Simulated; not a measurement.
Molecular dynamics of KFeS2O8

input.yaml

```yaml
crystal:
  lattice:
    - [-8.313, 0.0, 0.0]
    - [0.0, -5.26524, 0.0]
    - [-0.680189, 0.0, 7.983175]
  atoms:
    - { symbol: K, position: [0.5, 0.5, 0.5] }
    - { symbol: Fe, position: [0.5, 0.5, 0.0], spin: 2.5 }
    - { symbol: S, position: [0.13, 0.5, 0.202] }
    - { symbol: S, position: [0.87, 0.5, 0.798] }
    - { symbol: O, position: [0.2631, 0.5, 0.0628] }
    - { symbol: O, position: [0.7369, 0.5, 0.9372] }
    - { symbol: O, position: [0.1876, 0.5, 0.37] }
    - { symbol: O, position: [0.8124, 0.5, 0.63] }
    - { symbol: O, position: [0.0259, 0.267, 0.181] }
    - { symbol: O, position: [0.9741, 0.267, 0.819] }
    - { symbol: O, position: [0.9741, 0.733, 0.819] }
    - { symbol: O, position: [0.0259, 0.733, 0.181] }
    - { symbol: K, position: [0.0, 0.0, 0.5] }
    - { symbol: Fe, position: [0.0, 0.0, 0.0], spin: 2.5 }
    - { symbol: S, position: [0.63, 0.0, 0.202] }
    - { symbol: S, position: [0.37, 0.0, 0.798] }
    - { symbol: O, position: [0.7631, 0.0, 0.0628] }
    - { symbol: O, position: [0.2369, 0.0, 0.9372] }
    - { symbol: O, position: [0.6876, 0.0, 0.37] }
    - { symbol: O, position: [0.3124, 0.0, 0.63] }
    - { symbol: O, position: [0.5259, 0.767, 0.181] }
    - { symbol: O, position: [0.4741, 0.767, 0.819] }
    - { symbol: O, position: [0.4741, 0.233, 0.819] }
    - { symbol: O, position: [0.5259, 0.233, 0.181] }
magnetization:
  spin_polarized: true
basis:
  ecutwfc: 420.0
kpoints:
  mp_grid: { grid: [1, 2, 1] }
hamiltonian:
  xc: pbesol
scf:
  occupations: { method: fermi_dirac, width: 0.05 }
  lower_state_search: "off"
md:
  timestep: 1.5
  n_steps: 340
  ensemble: nvt_langevin
  temperature: 500.0
  initial_velocities: maxwell_boltzmann
  seed: 193793
  friction: 0.05
```

Command:

```bash
$ dft run input.yaml --threads 1 --pin off --max-ram 3072MiB --backend cpu --events-out ev --progress --plain --runs-dir out
```

It starts from an unrelaxed structure (largest force component 0.59 eV/Å).

Output, in part (step lines):

```
md step     0: t =     0.00 fs  T =   479.2 K  F+E_penalty+E_count = -24439.26265383 eV  E_kin = 1.486490 eV  (21 SCF iters)
md step     1: t =     1.50 fs  T =   449.4 K  F+E_penalty+E_count = -24439.20733736 eV  E_kin = 1.394018 eV  (10 SCF iters)
md step     2: t =     3.00 fs  T =   424.2 K  F+E_penalty+E_count = -24439.10638682 eV  E_kin = 1.315991 eV  (10 SCF iters)
md step     3: t =     4.50 fs  T =   376.4 K  F+E_penalty+E_count = -24439.00039074 eV  E_kin = 1.167707 eV  (9 SCF iters)
md step     4: t =     6.00 fs  T =   348.0 K  F+E_penalty+E_count = -24438.92765009 eV  E_kin = 1.079455 eV  (9 SCF iters)
md step     5: t =     7.50 fs  T =   366.7 K  F+E_penalty+E_count = -24438.89680693 eV  E_kin = 1.137630 eV  (9 SCF iters)
md step     6: t =     9.00 fs  T =   334.6 K  F+E_penalty+E_count = -24438.87687781 eV  E_kin = 1.037907 eV  (9 SCF iters)
md step     7: t =    10.50 fs  T =   378.2 K  F+E_penalty+E_count = -24438.85895523 eV  E_kin = 1.173333 eV  (10 SCF iters)
[... lines left out ...]
md step   340: t =   510.00 fs  T =   490.1 K  F+E_penalty+E_count = -24437.86366211 eV  E_kin = 1.520540 eV  (10 SCF iters)
```

The steps, from the saved trajectory:

| time (fs) | T (K) | potential energy less start (eV) |
| --- | --- | --- |
| 0.0 | 479 | 0.000 |
| 16.5 | 325 | 0.715 |
| 33.0 | 417 | 1.167 |
| 49.5 | 493 | 0.870 |
| 66.0 | 472 | 1.564 |
| 82.5 | 552 | 1.050 |
| 99.0 | 393 | 0.947 |
| 115.5 | 451 | 0.957 |
| 132.0 | 561 | 0.919 |
| 148.5 | 523 | 1.143 |
| 165.0 | 484 | 1.249 |
| 181.5 | 534 | 1.397 |
| 198.0 | 541 | 1.329 |
| 214.5 | 422 | 1.421 |
| 231.0 | 514 | 1.358 |
| 247.5 | 563 | 1.362 |
| 264.0 | 529 | 1.017 |
| 280.5 | 394 | 0.991 |
| 297.0 | 461 | 1.052 |
| 313.5 | 481 | 1.228 |
| 330.0 | 311 | 1.320 |
| 346.5 | 299 | 1.425 |
| 363.0 | 415 | 1.268 |
| 379.5 | 432 | 1.640 |
| 396.0 | 407 | 1.634 |
| 412.5 | 562 | 1.183 |
| 429.0 | 487 | 1.075 |
| 445.5 | 540 | 1.509 |
| 462.0 | 515 | 1.396 |
| 478.5 | 411 | 1.109 |
| 495.0 | 530 | 1.148 |

The run went to its last step. A run of 0.51 ps of so small a system gives no equilibrium averages. No Hubbard correction was used and the magnetic state wasn't searched. Limits of this set-up: coarse k mesh.

Mean squared displacements from the first frame to the last, about the centre of mass: K 0.15 Å², Fe 0.02 Å², S 0.02 Å², O 0.08 Å².

Last frame:

```xyz
24
Lattice="-8.3130 0.0000 0.0000 0.0000 -5.2652 0.0000 -0.6802 0.0000 7.9832" Properties=species:S:1:pos:R:3
K -4.364 -2.705 4.132
Fe -4.477 -2.505 0.053
S -1.549 -2.570 1.680
S -8.100 -2.510 6.360
O -2.702 -2.566 0.676
O -6.927 -2.562 7.295
O -2.036 -2.847 2.974
O -7.633 -2.241 5.015
O -0.805 -1.247 1.587
O -9.021 -1.427 6.764
O -8.736 -3.789 6.649
O -0.456 -3.563 1.316
K -0.422 0.313 4.054
Fe -0.382 -0.059 0.080
S -5.865 0.192 1.467
S -3.912 0.021 6.357
O -6.697 0.173 0.206
O -2.821 -0.065 7.372
O -6.524 0.116 2.778
O -3.269 0.232 5.111
O -4.980 -3.733 1.447
O -4.885 -4.209 6.732
O -4.641 -1.280 6.371
O -4.786 -0.827 1.301
```

Run time: 17 min on 1 thread of AMD EPYC 9R45 96-Core Processor (Zen 5) (shared host), peak memory 0.86 GiB.
